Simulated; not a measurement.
# V3PdBr: a trial structure relaxed, part 2 of 2

Aim: relax a trial structure of V3PdBr and see where it ends.

DFT PBE, scalar-relativistic, plane waves, PAW. Earlier steps stand in the parts before.

## Step 3: Full relaxation

File input.yaml:

```yaml
crystal:
  lattice:
    - [4.53617298, 0.0, 0.0]
    - [0.0, 4.53617298, 0.0]
    - [0.0, 0.0, 4.53617298]
  atoms:
    - { symbol: V, position: [0.5, 0.0, 0.5], spin: 1.37 }
    - { symbol: V, position: [0.0, 0.5, 0.5], spin: 1.37 }
    - { symbol: V, position: [0.5, 0.5, 0.0], spin: 1.37 }
    - { symbol: Pd, position: [0.0, 0.0, 0.0], spin: 0.26 }
    - { symbol: Br, position: [0.5, 0.5, 0.5] }
basis:
  ecutwfc: 420
kpoints:
  mp_grid: { grid: [8, 8, 8] }
hamiltonian:
  xc: pbe
scf:
  occupations: { method: gaussian, width: 0.1 }
output:
  forces: true
  stress: true
  eigenvalues: true
  populations: true
  write_density: true
  write_potential: true
  elf: true
  volumetric_format: npy
magnetization:
  spin_polarized: true
relax:
  adjacent_minimum: "off"
  f_tol: 0.01
  max_steps: 80
  cell: { stress_tol: 0.05 }
```

On the command line:

```console
> dft run input.yaml --threads 1 --pin off --max-ram 2048MiB --backend cpu --events-out ev --progress --plain --runs-dir out
```

The log of the run:

```text
Warning: RAYON_NUM_THREADS=1 ignored (pool sized by the plan → 1); use --threads N
Engine: dft, aarch64-unknown-linux-gnu
Pseudopotentials: kind: paw
Pseudopotential: V, paw, valence charge 13, recommended cutoff 420 eV (normal), V.paw
Pseudopotential: Pd, paw, valence charge 18, recommended cutoff 420 eV (normal), Pd.paw
Pseudopotential: Br, paw, valence charge 7, recommended cutoff 420 eV (normal), Br.paw
Functional definition: PBE
  parameter kappa = 0.804
  parameter beta = 0.06672455060314922
  exchange = pbe_x(kappa = kappa, mu = beta*pi^2/3)
  correlation = pbe_c(beta = beta)
Crystal: 5 atoms, lattice volume = 93.340 Å³
Basis set: ecut = 420 eV, 1839 PW (Γ), exchange–correlation on 64×64×64 points (8 copies of the dense FFT grid, shifted against one another)
Bands: 42, of which v1, the nominal top of the filled ones, is band 32 counted from 1 (31 counted from 0)
Symmetry: 48 space group operations
Space group: Pm-3m (ITA 221), of the structure as read, at distance tolerance 4.5e-5 Å
Magnetic group: BNS 221.92 (UNI 1594), of the structure as read, at distance tolerance 4.5e-5 Å
k-points: 35 of 512
Non-local potential: V, projectors of the file, l = 0: 3, l = 1: 2, l = 2: 3, l = 3: 1
Non-local potential: Pd, projectors of the file, l = 0: 2, l = 1: 2, l = 2: 2, l = 3: 1
Non-local potential: Br, projectors of the file, l = 0: 2, l = 1: 2, l = 2: 2
PAW form: soft (Blöchl's): semilocal exchange-correlation on the pseudo side does not see the compensation charge
PAW one-centre angular grid: V, 590 points (default); XC on 64 Gauss nodes
PAW one-centre angular grid: Pd, 590 points (default); XC on 64 Gauss nodes
PAW one-centre angular grid: Br, 110 points (default); XC on 64 Gauss nodes
Initial density: superposition of atomic densities (chi_scale 0.1, normalization cell, long waves kept (reshape's long-wave potential 0.00 eV rms))
Starting moments: Σ|m| = 4.37 μB on 4 of 5 sites
Initial wavefunctions: pseudopotential atomic-orbital guess
Functional: x = pbe(κ = 0.804, μ = 0.2195149727645171), c = pbe(β = 0.06672455060314922)
SCF iter   1: F=—  HF=-18488.346550 eV  |F-HF|=—  |Δ(HF+E_count)|=         —  Δρ=1.08e-1 (↑1.08e-1 ↓9.79e-2)  dr2=7.07e1  dr2_m=6.39e-2  M=3.837 μB ∫|m|=3.925 μB  β_m=0.30  ethr=3.10e-3  ⟨swp⟩=6.1  Hψ=10732  notcnv=0
Mixer restart at iter 1: flushing history
preconditioner: auto → Kerker (q_TF=auto, 2.562 Å⁻¹)  [metal: Δε(μ)=0.003 eV  Ē_g=5.422 eV  σ=0.100 eV  W_gap=0.01  n_scr=26 (ndim 8)  ℏωp=21.7 eV  f_vac=0.000  D(μ)=9.24/eV (n_scr^D=122)]
spin=Collinear: Kerker preconditioning applied to the charge; magnetization (m = ρ↑ − ρ↓) channel mixes plain (no charge-response kernel on spin).
SCF iter   2: F=—  HF=-18488.613335 eV  |F-HF|=—  |Δ(HF+E_count)|=   2.67e-1  Δρ=2.37e-2 (↑2.37e-2 ↓2.22e-2)  dr2=2.15e0  dr2_m=4.51e-2  M=4.176 μB ∫|m|=4.260 μB  β_m=0.29  ethr=3.10e-3  ⟨swp⟩=3.3  Hψ=7237  notcnv=0  defer=108
SCF iter   3: F=—  HF=-18488.300767 eV  |F-HF|=—  |Δ(HF+E_count)|=   3.13e-1  Δρ=1.63e-2 (↑1.63e-2 ↓1.46e-2)  dr2=1.09e0  dr2_m=3.00e-2  M=4.259 μB ∫|m|=4.351 μB  β_m=0.65  ethr=3.10e-3  ⟨swp⟩=2.0  Hψ=3640  notcnv=0  defer=111
SCF iter   4: F=—  HF=-18488.283508 eV  |F-HF|=—  |Δ(HF+E_count)|=   1.73e-2  Δρ=6.96e-3 (↑5.90e-3 ↓6.96e-3)  dr2=1.94e-1  dr2_m=1.05e-2  M=4.678 μB ∫|m|=4.783 μB  β_m=0.74  ethr=1.70e-3  ⟨swp⟩=2.4  Hψ=5057  notcnv=0  defer=114
SCF iter   5: F=—  HF=-18488.281881 eV  |F-HF|=—  |Δ(HF+E_count)|=         —  Δρ=3.85e-3 (↑3.85e-3 ↓2.71e-3)  dr2=3.63e-3  dr2_m=8.41e-3  M=4.827 μB ∫|m|=4.952 μB  β_m=0.74  ethr=3.03e-4  ⟨swp⟩=2.0  Hψ=4360  notcnv=0  defer=122
Mixer restart at iter 5: flushing history
SCF iter   6: F=—  HF=-18488.279379 eV  |F-HF|=—  |Δ(HF+E_count)|=   2.50e-3  Δρ=1.32e-3 (↑6.95e-4 ↓1.32e-3)  dr2=1.28e-3  dr2_m=5.81e-4  M=4.827 μB ∫|m|=4.959 μB  β_m=0.83  ethr=5.67e-6  ⟨swp⟩=2.0  Hψ=4719  notcnv=0  defer=115
SCF iter   7: F=—  HF=-18488.280047 eV  |F-HF|=—  |Δ(HF+E_count)|=   6.68e-4  Δρ=7.74e-4 (↑7.74e-4 ↓3.00e-4)  dr2=4.23e-4  dr2_m=1.65e-4  M=4.834 μB ∫|m|=4.971 μB  β_m=0.81  ethr=2.01e-6  ⟨swp⟩=2.0  Hψ=4835  notcnv=0  defer=117
SCF iter   8: F=—  HF=-18488.279929 eV  |F-HF|=—  |Δ(HF+E_count)|=   1.19e-4  Δρ=9.34e-5 (↑9.34e-5 ↓8.57e-5)  dr2=6.07e-5  dr2_m=6.90e-7  M=4.832 μB ∫|m|=4.971 μB  β_m=0.90  ethr=6.61e-7  ⟨swp⟩=2.0  Hψ=4702  notcnv=0  defer=116
SCF iter   9: F=—  HF=-18488.279902 eV  |F-HF|=—  |Δ(HF+E_count)|=   2.69e-5  Δρ=8.49e-5 (↑8.49e-5 ↓8.02e-5)  dr2=2.63e-5  dr2_m=2.31e-7  M=4.832 μB ∫|m|=4.972 μB  β_m=0.80  ethr=9.48e-8  ⟨swp⟩=2.0  Hψ=3786  notcnv=0  defer=116
SCF iter  10: F=—  HF=-18488.279908 eV  |F-HF|=—  |Δ(HF+E_count)|=   5.65e-6  Δρ=2.29e-5 (↑1.99e-5 ↓2.29e-5)  dr2=1.78e-6  dr2_m=4.88e-8  M=4.832 μB ∫|m|=4.972 μB  β_m=0.90  ethr=4.10e-8  ⟨swp⟩=2.0  Hψ=3890  notcnv=0  defer=116
SCF iter  11: F=—  HF=-18488.279909 eV  |F-HF|=—  |Δ(HF+E_count)|=   1.07e-6  Δρ=9.06e-6 (↑7.81e-6 ↓9.06e-6)  dr2=3.37e-7  dr2_m=1.43e-8  M=4.832 μB ∫|m|=4.971 μB  β_m=0.95  ethr=2.78e-9  ⟨swp⟩=2.0  Hψ=3973  notcnv=0  defer=116
SCF iter  12: F=—  HF=-18488.279909 eV  |F-HF|=—  |Δ(HF+E_count)|=   1.48e-8  Δρ=2.47e-6 (↑2.47e-6 ↓2.29e-6)  dr2=2.04e-8  dr2_m=6.94e-10  M=4.832 μB ∫|m|=4.971 μB  β_m=0.97  ethr=5.27e-10  ⟨swp⟩=2.0  Hψ=3738  notcnv=0  defer=116
SCF iter  13: F=-18488.279909 eV  HF=-18488.279909 eV  |F-HF|=9.06e-10  |Δ(HF+E_count)|=   5.55e-9  Δρ=6.57e-7 (↑5.40e-7 ↓6.57e-7)  dr2=1.33e-9  dr2_m=6.90e-11  M=4.832 μB ∫|m|=4.971 μB  ethr=3.18e-11  ⟨swp⟩=12.8  Hψ=17323  notcnv=0
SCF 1 converged in 13 iterations: F = -18488.279909 eV  dr2 = 1.33e-9
relax step   1: F+E_penalty+E_count = -18488.27990859 eV  Δ(F+E_penalty+E_count) = +0.000e0 eV  max|allowed force component| = 6.758e-29 eV/Å  Δτ_max = 0.0000 Å  P = -3.651 GPa  Ω = 93.340 Å³  (13 SCF iters, dr2 threshold 1.00e-7 eV, accepted)
[... 19 lines left out ...]
relax step   2: F+E_penalty+E_count = -18488.32009653 eV  Δ(F+E_penalty+E_count) = -4.019e-2 eV  max|allowed force component| = 2.598e-29 eV/Å  Δτ_max = 0.0000 Å  P = -0.581 GPa  Ω = 90.423 Å³  energy of the carried Pulay correction = +7.816e-4 eV  (9 SCF iters, dr2 threshold 5.00e-7 eV, accepted)
[... 13 lines left out ...]
relax step   3: F+E_penalty+E_count = -18488.32114010 eV  Δ(F+E_penalty+E_count) = -1.044e-3 eV  max|allowed force component| = 6.132e-29 eV/Å  Δτ_max = 0.0000 Å  P = +0.043 GPa  Ω = 89.891 Å³  energy of the carried Pulay correction = +9.267e-4 eV  (8 SCF iters, dr2 threshold 5.00e-7 eV, accepted)
[... 16 lines left out ...]
relax step   4: F+E_penalty+E_count = -18488.32012731 eV  Δ(F+E_penalty+E_count) = +1.013e-3 eV  max|allowed force component| = 4.691e-29 eV/Å  Δτ_max = 0.0000 Å  P = +0.052 GPa  Ω = 89.891 Å³  stress off target by 5.16e-2 GPa  SCF on the basis re-selected at this cell (its energy is not comparable with the rows above)  (10 SCF iters)
[... 14 lines left out ...]
relax step   5: F+E_penalty+E_count = -18488.32012174 eV  Δ(F+E_penalty+E_count) = +5.577e-6 eV  max|allowed force component| = 2.761e-29 eV/Å  Δτ_max = 0.0000 Å  P = -0.001 GPa  Ω = 89.935 Å³  energy of the carried Pulay correction = -1.254e-5 eV  (8 SCF iters, dr2 threshold 6.65e-9 eV, accepted)
[... 13 lines left out ...]
relax step   6: F+E_penalty+E_count = -18488.32013564 eV  Δ(F+E_penalty+E_count) = -1.390e-5 eV  max|allowed force component| = 1.775e-29 eV/Å  Δτ_max = 0.0000 Å  P = -0.001 GPa  Ω = 89.935 Å³  stress off target by 7.28e-4 GPa  SCF on the basis re-selected at this cell (its energy is not comparable with the rows above)  (8 SCF iters)
basis re-selected at this cell: Δ(F+E_penalty+E_count) = -1.390e-5 eV, ΔP = -0.000 GPa vs the last step (what re-selecting the basis moved, of the pressure what is left beyond the Pulay correction that the steps carried, after the strain that the cell walked since its last selection, with what the two solves' SCF thresholds leave and, on support functions, any second-order correction that the steps lacked; it is no measure of the basis error at this ecutwfc). This SCF's stress stands 7.28e-4 GPa from its target on what of the cell is left free (relax.cell.stress_tol is 5.00e-2 GPa) and its largest allowed force component is 1.77e-29 eV/Å (relax.f_tol is 1.00e-2 eV/Å): within both
SCF converged after 8 iterations
Magnetization: 4.7366 μB (34.3683 up, 29.6317 down)
Absolute magnetization: 4.8545 μB (∫|ρ↑−ρ↓|, with the PAW one-centre terms)
Spin contamination: 0.0439 ħ² per cell (⟨S²⟩ above its minimum at these occupations)
Per-site moments (μB) at R_I (Å): [(1.1856183713821375, 0.9240672647082492), (1.185618371382137, 0.9240672647082492), (1.185618371382137, 0.9240672647082492), (0.2170367717933172, 1.3068284582954146), (0.00041671434412594047, 0.9240672647082492)]
Free energy (F): -18488.320136 eV
Harris-Foulkes:  -18488.320136 eV  (|F-HF|=7.28e-12)
Internal energy: -18488.303579 eV  (E = F + TS)
E sigma→0 (E₀):  -18488.311857 eV
Entropy (-TS):   -0.016557 eV (-3.311 meV/atom)
Fermi energy:    12.738299 eV
--- Per-component energies (eV) ---
  E_band       = -849.226477
  E_kinetic    = 1655.095424
  E_local      = -5999.848311  (includes V_loc(G=0)·N_el)
  E_nonlocal   = 161.966670
  E_hartree    = 2542.068819
  E_xc         = -820.445517
  E_vxc        = -805.977123  (∫ρ·V_xc dr)
  E_paw        = -9342.358637  (= ΣΔE_a)
  E_vpaw       = -944.601805  (= ΣTr[D̂ρ^β])
  E_aug_tail   = 0.000985  (compensation charges beyond the density's cutoff)
  E_ewald      = -6684.783012
  E_smearing   = -0.016557  (= −TS)
  E_closure    = 0.000000  (closes the sum)
  Σ components = -18488.320136   (vs F -18488.320136, Δ=0.00e0)
--- Forces (eV/Å), atoms counted from 1 ---
  atom   1  V      0.00000000     0.00000000     0.00000000
  atom   2  V      0.00000000    -0.00000000     0.00000000
  atom   3  V     -0.00000000    -0.00000000    -0.00000000
  atom   4  Pd     0.00000000    -0.00000000     0.00000000
  atom   5  Br     0.00000000    -0.00000000     0.00000000
  max |Σ_I F_I| component: 2.70e-29 eV/Å
--- Stress (GPa, compression-positive) ---
       -0.000728      -0.000000      -0.000000
       -0.000000      -0.000728      -0.000000
       -0.000000      -0.000000      -0.000728
  P = ⅓ Tr σ = -0.0007 GPa (-0.007 kbar)
--- Band table (eV; the first three rows and the last of 70) ---
  k-point 0 ↑: bands = ["-71.1592", "-52.2104", "-52.1842", "-52.1842", "-36.8699", "-36.8699", "-36.8699", "-26.2126", "-26.2126", "-26.2126", "-26.0390", "-26.0390", "-26.0390", "-26.0270", "-26.0270", "-26.0270", "-7.1378", "5.7799", "5.7799", "5.7799", "7.9437", "9.6142", "9.6142", "9.6864", "9.6864", "9.6864", "11.1149", "11.1149", "11.1149", "11.6370", "11.6370", "12.4124", "12.4124", "13.4666", "13.4769", "13.4769", "13.4769", "13.7372", "13.7372", "13.7372", "15.2968", "16.6465"]
[... 3 lines left out ...]
--- Relaxed structure (4 steps of the walk, 4 accepted, 2 SCFs on fresh bases) ---
  F+E_penalty+E_count = -18488.32013564 eV   max|allowed force component| = 1.775e-29 eV/Å   (the final SCF, on the basis selected at the relaxed cell)
  cell:  # Å, volume = 89.9350 Å³
    - [4.480326131918783, 4.81482486096809e-35, 1.2839532962581572e-34]
    - [-1.6049416203226962e-35, 4.480326131918783, 0.0]
    - [1.925929944387236e-34, 0.0, 4.480326131918783]
  atoms:
    - { symbol: V, position: [0.5, 7.076192319962233e-37, 0.5] }
    - { symbol: V, position: [-1.5036908681888875e-36, 0.5, 0.5] }
    - { symbol: V, position: [0.5, 0.5, -1.5479170700860946e-37] }
    - { symbol: Pd, position: [1.2648693773224148e-35, -1.282559858125718e-36, 5.086013230447766e-37] }
    - { symbol: Br, position: [0.5, 0.5, 0.5] }
--- Löwdin populations: 5 sites ---
  site symbol       q [e]    m [muB]
     0      V     12.9371     1.5408
     1      V     12.9371     1.5408
     2      V     12.9371     1.5408
     3     Pd     17.3423     0.1889
     4     Br      6.4668    -0.0498
  spilling = 0.021554 (of n_electrons = 64.000000)
```

It took 2.2 min on 1 thread of Arm Neoverse V1, shared host; peak memory 0.53 GiB.

Relaxation path:

```
step  energy from step 1 (eV/cell)  largest force component (eV/Å)  pressure (GPa)  volume (Å³)
   1                        0.0000                          0.0000           -3.65        93.34
   2                       -0.0402                          0.0000           -0.58        90.42
   3                       -0.0412                          0.0000            0.04        89.89
   4                       -0.0402                          0.0000            0.05        89.89
   5                       -0.0402                          0.0000            0.00        89.94
   6                       -0.0402                          0.0000            0.00        89.94
```

Step 1 is the start. Steps 4, 6 each repeat the geometry before them on a plane-wave basis chosen anew, so the energy can jump there without any move.

|  | before | after | change |
| --- | --- | --- | --- |
| a (Å) | 4.536 | 4.480 | -1.2 % |
| b (Å) | 4.536 | 4.480 | -1.2 % |
| c (Å) | 4.536 | 4.480 | -1.2 % |
| volume (Å³/atom) | 18.67 | 17.99 | -3.6 % |
| shortest distance (Å) | 2.268 | 2.240 | -1.2 % |
| space group (0.01 Å) | Pm-3m | Pm-3m | same |

The run keeps the 48 symmetry operations of the start, so it could not have lowered the symmetry.

Per atom:

```csv
atom,moment in the atom's sphere (μB),Löwdin electrons
V1,1.19,12.94
V2,1.19,12.94
V3,1.19,12.94
Pd4,0.22,17.34
Br5,0.00,6.47
```

The Löwdin counts miss 1.38 of the 64 electrons, which the atomic orbitals do not span, so they are no charges.

Density in a lattice plane of the grid's cell (edges 4.48 and 4.48 Å, at 0.500 of the third edge), which holds V and Br.

Ten even steps from '0' (0.08 e/Å³) to '9' (15.64 e/Å³):
```
000000000247874200000000
000000000123432100000000
000000000001110000000000
000000000000000000000000
000000000000000000000000
000000000000000000000000
110000000000000000000001
432100000000000000000123
874200000000000000000247
985210000000000000001258
874200000000000000000247
432100000000000000000123
110000000000000000000001
000000000000000000000000
000000000000000000000000
000000000000000000000000
000000000001110000000000
000000000123432100000000
000000000247874200000000
000000001258985210000000
```
Columns run along the first of these edges and rows up along the second, over one cell in 24 and 20 even steps from the bottom left corner. Atoms in the plane (fractional): V at (1.00, 0.50), V at (0.50, 1.00), Br at (0.50, 0.50).

ELF in the same plane.

Ten even steps from ' ' (0.00) to '@' (0.80):
```
--------::::..::++##@@@@@@@@@@##++::..::::------
----------::....--++##%%%%%%##++--....::--------
::::--------::....--==++**++==--....::--------::
::::::::------::::::::::::::::::::::------::::::
......::::----==========++==========----::::....
----::....::==++##%%%%@@@@@@%%%%##++==::....::--
##**++::..::==##@@@@@@@@@@@@@@@@@@##==::..::++**
@@@@%%++::::==%%@@@@##==--==##@@@@%%==::::++%%@@
@@@@@@##==::==%%@@##--      --##@@%%==::==##@@@@
%%%%@@%%==::++%%@@**::      ::**@@%%++::==%%@@%%
@@@@@@##==::==%%@@##--      --##@@%%==::==##@@@@
@@@@%%++::::==%%@@@@##==--==##@@@@%%==::::++%%@@
##**++::..::==##@@@@@@@@@@@@@@@@@@##==::..::++**
----::....::==++##%%%%@@@@@@%%%%##++==::....::--
......::::----==========++==========----::::....
::::::::------::::::::::::::::::::::------::::::
::::--------::....--==++**++==--....::--------::
----------::....--++##%%%%%%##++--....::--------
--------::::..::++##@@@@@@@@@@##++::..::::------
--------::....--**%%@@@@%%@@@@%%**--....::------
```
Columns run along the first of these edges and rows up along the second, over one cell in 24 and 20 even steps from the bottom left corner. Atoms in the plane (fractional): V at (1.00, 0.50), V at (0.50, 1.00), Br at (0.50, 0.50).

Both are smooth fields of the valence electrons: close to the nuclei they are not physical.

Spin density (up less down) in a lattice plane of the grid's cell (edges 4.48 and 4.48 Å, at 0.500 of the third edge), which holds V and Br.

Ten even steps from '0' (-0.01 e/Å³) to '9' (1.62 e/Å³):
```
000000001246764210000000
000000000123432100000000
000000000011211000000000
000000000000100000000000
000000000000000000000000
110000000000000000000001
221000000000000000000012
542100000000000000000124
864210000000000000001246
985310000000000000001358
864210000000000000001246
542100000000000000000124
221000000000000000000012
110000000000000000000001
000000000000000000000000
000000000000100000000000
000000000011211000000000
000000000123432100000000
000000001246764210000000
000000012468986421000000
```
Columns run along the first of these edges and rows up along the second, over one cell in 24 and 20 even steps from the bottom left corner. Atoms in the plane (fractional): V at (1.00, 0.50), V at (0.50, 1.00), Br at (0.50, 0.50).

Maxima of ELF outside the ion cores: 0.82 in the shell around Br, 0.8 Å from Br.

## Step 4: Results

This closing draws on all 2 parts. Changes of volume or cell count from the first structure of part 1.

| quantity | value |
| --- | --- |
| symmetry at the end (tolerance 0.05 Å) | space group Pm-3m (No. 221) |
| conventional cell | a = 4.480 Å, b = 4.480 Å, c = 4.480 Å, α = 90.00°, β = 90.00°, γ = 90.00° |
| volume | 17.99 Å³/atom |
| energy over the elements | +0.99 eV/atom |
| gap on the mesh | none (metal) |
| total moment | 4.74 μB/cell |

The space group Pm-3m (No. 221) is kept, and the volume per atom shrinks by 3.6 % from the first guess. The formation energy is positive, so the separate elements lie lower. No finished test with a distortion of lower symmetry is shown, so the end may be a saddle point. Other magnetic orders were not searched.
